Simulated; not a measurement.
# CH5AlOS: one molecule under many settings

How do the results and run time of CH5AlOS respond when the settings are drawn wide?

Method: the settings change from run to run; program: unnamed code, Gaussian basis.

## (1) The molecule

An earlier PBE0-D4 in a triple-zeta def2 set relaxation fixed the geometry.

SMILES `C[S][AlH][OH]`, 9 atoms, charge 0, spin multiplicity 1.

Atoms are counted from 1 here; the program's logs count them from 0.

Bond lengths: C1–S2 1.823 Å, C1–H5 1.091 Å, C1–H6 1.089 Å, C1–H7 1.089 Å, S2–Al3 2.172 Å, Al3–O4 1.690 Å, Al3–H8 1.575 Å, O4–H9 0.955 Å. Angles: S2–C1–H5 111.8°, S2–C1–H6 108.8°, S2–C1–H7 108.7°, H5–C1–H6 109.0°, H5–C1–H7 109.0°, H6–C1–H7 109.4°, C1–S2–Al3 100.3°, S2–Al3–O4 120.9°, S2–Al3–H8 120.1°, O4–Al3–H8 119.0°, Al3–O4–H9 125.0°.

As a file:

| atom | x (Å) | y (Å) | z (Å) |
| --- | --- | --- | --- |
| C1 | -0.00879 | 1.00663 | -1.46106 |
| S2 | 0.17352 | 1.15244 | 0.34728 |
| Al3 | -0.01128 | -0.93349 | 0.92498 |
| O4 | 0.08563 | -1.39687 | 2.54762 |
| H5 | -0.14321 | -0.02974 | -1.77275 |
| H6 | -0.87542 | 1.58682 | -1.77465 |
| H7 | 0.88557 | 1.40683 | -1.93623 |
| H8 | -0.23970 | -2.03966 | -0.17243 |
| H9 | 0.22218 | -0.79937 | 3.28023 |

## (2) B97M-V/cc-pVDZ

Options: high accuracy.

in.yaml

```yaml
crystal:
  periodic: [false, false, false]
  atoms:
    - {symbol: C, position_ang: [-0.008787, 1.006634, -1.461057]}
    - {symbol: S, position_ang: [0.173520, 1.152442, 0.347275]}
    - {symbol: Al, position_ang: [-0.011282, -0.933488, 0.924982]}
    - {symbol: O, position_ang: [0.085625, -1.396872, 2.547620]}
    - {symbol: H, position_ang: [-0.143213, -0.029744, -1.772745]}
    - {symbol: H, position_ang: [-0.875415, 1.586824, -1.774651]}
    - {symbol: H, position_ang: [0.885573, 1.406830, -1.936228]}
    - {symbol: H, position_ang: [-0.239697, -2.039658, -0.172429]}
    - {symbol: H, position_ang: [0.222177, -0.799368, 3.280234]}
basis:
  gaussian: {orbitals: cc-pVDZ}
hamiltonian: {xc: {name: B97M-V}}
accuracy: high
output: {forces: true}
```

The run is started by

```bash
$ dft run in.yaml --threads 2 --pin off --events-out ev --progress --plain --max-ram 4352MiB
```

What it wrote:

```text
Functional definition: B97M-V
  name "B97M-V"
  cite "Mardirossian & Head-Gordon, J. Chem. Phys. 142, 074111 (2015) doi:10.1063/1.4907719"
  cite "Becke, J. Chem. Phys. 107, 8554 (1997) doi:10.1063/1.475007"
  cite "Vydrov & Van Voorhis, J. Chem. Phys. 133, 244103 (2010) doi:10.1063/1.3521275"
  # Of w^i u^j: cxij and so on, Table III.
  parameter cx00 = 1.000
  parameter cx01 = 1.308
  parameter cx02 = 1.901
  parameter cx10 = 0.416
  parameter cx11 = 3.070
  parameter css00 = 1.000
  parameter css02 = -1.855
  parameter css10 = -5.668
  parameter css32 = -20.497
  parameter css42 = -20.364
  parameter cos00 = 1.000
  parameter cos01 = 1.573
  parameter cos03 = -6.298
  parameter cos10 = 2.535
  parameter cos32 = -6.427
  parameter b = 6.0
  parameter c = 0.01
  gx(w, u) = cx00 + cx01*u + cx02*u^2 + (cx10 + cx11*u)*w
  gss(w, u) = css00 + css02*u^2 + css10*w + (css32*w^3 + css42*w^4)*u^2
  gos(w, u) = cos00 + cos01*u + cos03*u^3 + cos10*w + cos32*w^3*u^2
  exchange = spin_sum(e_x_unif_s*gx(b97_w, b97_u_x))
  correlation = spin_sum(e_c_pw_mod_same_spin*gss(b97_w, b97_u_same))
      + integral(e_c_pw_mod_opposite_spin*gos(b97_w_opposite, b97_u_opposite)) + vv10(b, c)
2070 factors; integrals over basis functions are off by at most 3.8e-9 eV
mean field evaluation 1: about -20586.9658 eV, gradient 6.5e1 eV
mean field evaluation 2: about -20551.8666 eV, gradient 1.4e2 eV
mean field evaluation 4: about -20595.1248 eV, gradient 1.1e1 eV
mean field evaluation 8: about -20595.4044 eV, gradient 5.6e-1 eV
mean field evaluation 16: about -20595.4054 eV, gradient 4.6e-5 eV
mean field -20595.40535459 eV, -756.8671867139 hartree, gradient 2.4e-8 eV, S^2 0.000000; 0 other end points of the search recorded, 0 dependent functions left out
the calculation of the forces begins
reference -20595.40536086 eV, -756.8671869444 hartree; 24, 24 occupied and 65, 65 virtual orbitals, 2070 factors
Total energy: -20595.40536086 eV, -756.8671869444 hartree
Atom 0 at    -0.008787     1.006634    -1.461057 Å, force    -0.003942    -0.002485    -0.019662 eV/Å
Atom 1 at     0.173520     1.152442     0.347275 Å, force     0.042347     0.284751     0.103614 eV/Å
Atom 2 at    -0.011282    -0.933488     0.924982 Å, force    -0.062377     0.026528    -0.689384 eV/Å
Atom 3 at     0.085625    -1.396872     2.547620 Å, force     0.020265    -0.374131     0.679764 eV/Å
Atom 4 at    -0.143213    -0.029744    -1.772745 Å, force    -0.018933    -0.124481    -0.061513 eV/Å
Atom 5 at    -0.875415     1.586824    -1.774651 Å, force    -0.104105     0.074308    -0.058940 eV/Å
Atom 6 at     0.885573     1.406830    -1.936228 Å, force     0.106526     0.052871    -0.079903 eV/Å
Atom 7 at    -0.239697    -2.039658    -0.172429 Å, force    -0.001629    -0.032975     0.007330 eV/Å
Atom 8 at     0.222177    -0.799368     3.280234 Å, force     0.021847     0.095614     0.118695 eV/Å
Dipole moment:     0.005901     0.148138    -0.126509 e Å
```

It took 49 s on 2 threads of Arm Neoverse V1, shared host; peak memory 0.51 GiB.

Largest force 0.776 eV/Å, dipole 0.94 D.

## (3) PBE0-DH/def2-TZVPP

This run has charge +1, multiplicity 2, a point charge of 1.00 e beside it, the search for lower states set to off.

Changes to in.yaml since step 2:

```diff
@@ -13,5 +13,7 @@
 basis:
-  gaussian: {orbitals: cc-pVDZ}
-hamiltonian: {xc: {name: B97M-V}}
-accuracy: high
+  gaussian: {orbitals: def2-TZVPP, point_charges: [{charge: 1.00, position_ang: [5.170, -0.989, 0.014]}]}
+total_charge: 1
+magnetization: {spin_polarized: true, initial_magnetization: 1}
+hamiltonian: {xc: {name: PBE0-DH}}
+scf: {lower_state_search: off}
 output: {forces: true}
```

The command is unchanged.

What it wrote:

```text
Functional definition: PBE0-DH
  name "PBE0-DH"
  cite "Brémond & Adamo, J. Chem. Phys. 135, 024106 (2011) doi:10.1063/1.3604569"
  cite "Perdew, Burke & Ernzerhof, Phys. Rev. Lett. 77, 3865 (1996) doi:10.1103/PhysRevLett.77.3865"
  parameter a = 1/2
  parameter c = 1/8
  exchange = (1 - a)*pbe_x + a*exact_x
  correlation = (1 - c)*pbe_c + c*(mp2_os + mp2_ss)
these checks for a lower state are left out or cut short: starts, cluster_reference, orbital_swaps, neighbouring_geometries, increment
1267 factors; integrals over basis functions are off by at most 1.2e-3 eV
mean field evaluation 1: about -20564.7175 eV, gradient 5.7e1 eV
mean field evaluation 2: about -20564.8403 eV, gradient 5.7e1 eV
mean field evaluation 4: about -20574.3413 eV, gradient 1.9e1 eV
mean field evaluation 8: about -20576.1438 eV, gradient 5.0e-1 eV
mean field evaluation 16: about -20576.1703 eV, gradient 9.4e-3 eV
mean field -20576.17031171 eV, -756.1603119261 hartree, gradient 4.6e-6 eV, S^2 0.757523; 0 other end points of the search recorded, 0 dependent functions left out
12 core orbitals not correlated: weight in the atoms' cores, before any rotation towards them, 1.000 or more for the frozen orbitals, at most 0.000 for the correlated occupied ones
reference -20576.17033325 eV, -756.1603127177 hartree; 12, 11 occupied and 192, 193 virtual orbitals, 1267 factors
second order -21.31752197 eV of doubles, -0.00000000 eV of singles
the calculation of the forces begins
mean field evaluation 32: about -20576.0441 eV, gradient 5.1e-1 eV
Total energy: -20578.83502349 eV, -756.2582382780 hartree
Atom 0 at    -0.008787     1.006634    -1.461057 Å, force     0.011366    -0.666266     0.335394 eV/Å
Atom 1 at     0.173520     1.152442     0.347275 Å, force     0.035448     2.087820    -1.444897 eV/Å
Atom 2 at    -0.011282    -0.933488     0.924982 Å, force    -0.846071    -3.249526     1.446754 eV/Å
Atom 3 at     0.085625    -1.396872     2.547620 Å, force     0.301943     1.033349    -1.007570 eV/Å
Atom 4 at    -0.143213    -0.029744    -1.772745 Å, force    -0.033420     0.096731     0.180122 eV/Å
Atom 5 at    -0.875415     1.586824    -1.774651 Å, force    -0.009409     0.280544     0.167983 eV/Å
Atom 6 at     0.885573     1.406830    -1.936228 Å, force     0.009372     0.316937     0.165849 eV/Å
Atom 7 at    -0.239697    -2.039658    -0.172429 Å, force     0.203601     0.477165    -0.046605 eV/Å
Atom 8 at     0.222177    -0.799368     3.280234 Å, force    -0.112189    -0.243973     0.209207 eV/Å
Dipole moment:    -0.158371     0.705818    -0.569450 e Å
Checks for a lower state left out: starts, cluster_reference, orbital_swaps, neighbouring_geometries, increment
```

It took 37 s on 2 threads of Arm Neoverse V1, shared host; peak memory 1 GiB.

Largest force 3.656 eV/Å, ⟨S²⟩ 0.758.

## (4) wB97X/x2c-TZVPPall

Set apart from the defaults: atoms shaken by 0.03 Å.

in.yaml

```yaml
crystal:
  periodic: [false, false, false]
  atoms:
    - {symbol: C, position_ang: [-0.024758, 0.987159, -1.384475]}
    - {symbol: S, position_ang: [0.205892, 1.175918, 0.299943]}
    - {symbol: Al, position_ang: [0.039601, -0.947428, 0.944663]}
    - {symbol: O, position_ang: [0.074532, -1.381659, 2.539786]}
    - {symbol: H, position_ang: [-0.106288, -0.021013, -1.736124]}
    - {symbol: H, position_ang: [-0.871247, 1.595686, -1.797831]}
    - {symbol: H, position_ang: [0.892163, 1.451992, -1.944848]}
    - {symbol: H, position_ang: [-0.261752, -2.049378, -0.146065]}
    - {symbol: H, position_ang: [0.237139, -0.799827, 3.218350]}
basis:
  gaussian: {orbitals: x2c-TZVPPall}
hamiltonian: {xc: {name: wB97X}}
output: {forces: true}
```

The command is unchanged.

What it wrote:

```text
Functional definition: wB97X
  name "wB97X"
  cite "Chai & Head-Gordon, J. Chem. Phys. 128, 084106 (2008) doi:10.1063/1.2834918"
  cite "Becke, J. Chem. Phys. 107, 8554 (1997) doi:10.1063/1.475007"
  parameter omega = 0.3/bohr
  parameter cx = 0.157706
  parameter cx1 = 0.726479
  parameter cx2 = 1.04760
  parameter cx3 = -5.70635
  parameter cx4 = 13.2794
  parameter css1 = -4.33879
  parameter css2 = 18.2308
  parameter css3 = -31.7430
  parameter css4 = 17.2901
  parameter cos1 = 2.37031
  parameter cos2 = -11.3995
  parameter cos3 = 6.58405
  parameter cos4 = -3.78132
  # The coefficients of nought are those of the uniform gas.
  exchange = spin_sum(e_x_unif_sr(omega)*poly(b97_u_x, 1 - cx, cx1, cx2, cx3, cx4)) + cx*exact_x_sr(omega)
      + exact_x_lr(omega)
  correlation = spin_sum(e_c_pw_same_spin*poly(b97_u_same, 1, css1, css2, css3, css4))
      + integral(e_c_pw_opposite_spin*poly(b97_u_opposite, 1, cos1, cos2, cos3, cos4))
1197 factors; their error is unknown
279 factors; integrals over basis functions are off by at most 1.2e-5 eV
mean field evaluation 1: about -20638.5560 eV, gradient 5.9e1 eV
mean field evaluation 2: about -20637.4059 eV, gradient 6.7e1 eV
mean field evaluation 4: about -20644.5368 eV, gradient 2.2e0 eV
mean field evaluation 8: about -20644.5482 eV, gradient 3.3e-2 eV
mean field evaluation 16: about -20644.5664 eV, gradient 8.9e-5 eV
mean field -20644.56642728 eV, -758.6738228127 hartree, gradient 9.0e-5 eV, S^2 0.000000; 0 other end points of the search recorded, 0 dependent functions left out
the calculation of the forces begins
reference -20644.56639053 eV, -758.6738214622 hartree; 24, 24 occupied and 192, 192 virtual orbitals, 1197 factors
Total energy: -20644.56639053 eV, -758.6738214622 hartree
Relativity: scalar
Atom 0 at    -0.024758     0.987159    -1.384475 Å, force     1.097523     2.150734    -4.028226 eV/Å
Atom 1 at     0.205892     1.175918     0.299943 Å, force     0.142330    -0.574648     2.741233 eV/Å
Atom 2 at     0.039601    -0.947428     0.944663 Å, force    -0.276208     0.742233    -1.348828 eV/Å
Atom 3 at     0.074532    -1.381659     2.539786 Å, force    -0.333092    -1.849635    -1.196802 eV/Å
Atom 4 at    -0.106288    -0.021013    -1.736124 Å, force    -0.187455    -0.616942    -0.157327 eV/Å
Atom 5 at    -0.871247     1.595686    -1.797831 Å, force     0.452965    -0.710855     0.626408 eV/Å
Atom 6 at     0.892163     1.451992    -1.944848 Å, force    -1.496169    -0.975980     0.963661 eV/Å
Atom 7 at    -0.261752    -2.049378    -0.146065 Å, force     0.116573     0.136211     0.090146 eV/Å
Atom 8 at     0.237139    -0.799827     3.218350 Å, force     0.483533     1.698882     2.309735 eV/Å
Dipole moment:     0.051687     0.059296    -0.096322 e Å
```

Run time: 13 s. Hardware: 2 threads of Arm Neoverse V1, shared host; peak memory 0.63 GiB.

Largest force 4.696 eV/Å, dipole 0.60 D.

## (5) wB97M-V/cc-pVDZ

Options: coordinates scaled by 0.92.

in.yaml

```yaml
crystal:
  periodic: [false, false, false]
  atoms:
    - {symbol: C, position_ang: [-0.008084, 0.926103, -1.344172]}
    - {symbol: S, position_ang: [0.159639, 1.060247, 0.319493]}
    - {symbol: Al, position_ang: [-0.010379, -0.858809, 0.850984]}
    - {symbol: O, position_ang: [0.078775, -1.285123, 2.343810]}
    - {symbol: H, position_ang: [-0.131756, -0.027365, -1.630925]}
    - {symbol: H, position_ang: [-0.805381, 1.459878, -1.632679]}
    - {symbol: H, position_ang: [0.814727, 1.294283, -1.781330]}
    - {symbol: H, position_ang: [-0.220522, -1.876486, -0.158635]}
    - {symbol: H, position_ang: [0.204403, -0.735418, 3.017815]}
basis:
  gaussian: {orbitals: cc-pVDZ}
hamiltonian: {xc: {name: wB97M-V}}
```

Same command.

What it wrote:

```text
Functional definition: wB97M-V
  name "wB97M-V"
  cite "Mardirossian & Head-Gordon, J. Chem. Phys. 144, 214110 (2016) doi:10.1063/1.4952647"
  cite "Becke, J. Chem. Phys. 107, 8554 (1997) doi:10.1063/1.475007"
  cite "Vydrov & Van Voorhis, J. Chem. Phys. 133, 244103 (2010) doi:10.1063/1.3521275"
  # Of w^i u^j: cxij and so on, Table III.
  parameter omega = 0.3/bohr
  parameter cx = 0.15
  parameter cx01 = 1.007
  parameter cx10 = 0.259
  parameter css00 = 0.443
  parameter css04 = -1.437
  parameter css10 = -4.535
  parameter css20 = -3.390
  parameter css43 = 4.278
  parameter cos00 = 1.000
  parameter cos10 = 1.358
  parameter cos20 = 2.924
  parameter cos21 = -8.812
  parameter cos60 = -1.390
  parameter cos61 = 9.142
  parameter b = 6.0
  parameter c = 0.01
  gx(w, u) = 1 - cx + cx01*u + cx10*w
  gss(w, u) = css00 + css04*u^4 + css10*w + css20*w^2 + css43*w^4*u^3
  gos(w, u) = cos00 + cos10*w + (cos20 + cos21*u)*w^2 + (cos60 + cos61*u)*w^6
  exchange = spin_sum(e_x_unif_sr(omega)*gx(b97_w, b97_u_x)) + cx*exact_x_sr(omega) + exact_x_lr(omega)
  correlation = spin_sum(e_c_pw_mod_same_spin*gss(b97_w, b97_u_same))
      + integral(e_c_pw_mod_opposite_spin*gos(b97_w_opposite, b97_u_opposite)) + vv10(b, c)
844 factors; integrals over basis functions are off by at most 1.3e-3 eV
279 factors; integrals over basis functions are off by at most 5.5e-6 eV
mean field evaluation 1: about -20590.1414 eV, gradient 5.4e1 eV
mean field evaluation 2: about -20590.2884 eV, gradient 5.6e1 eV
mean field evaluation 4: about -20595.5414 eV, gradient 1.6e0 eV
mean field evaluation 8: about -20595.6750 eV, gradient 1.3e-1 eV
mean field evaluation 16: about -20595.6751 eV, gradient 5.7e-5 eV
mean field -20595.67505696 eV, -756.8770980933 hartree, gradient 5.7e-5 eV, S^2 0.000000; 0 other end points of the search recorded, 0 dependent functions left out
reference -20595.67510537 eV, -756.8770998725 hartree; 24, 24 occupied and 65, 65 virtual orbitals, 844 factors
Total energy: -20595.67510537 eV, -756.8770998725 hartree
```

Wall time 8 s (2 threads of Arm Neoverse V1, shared host); peak memory 0.25 GiB.

(Continued in part 2 of 2.)
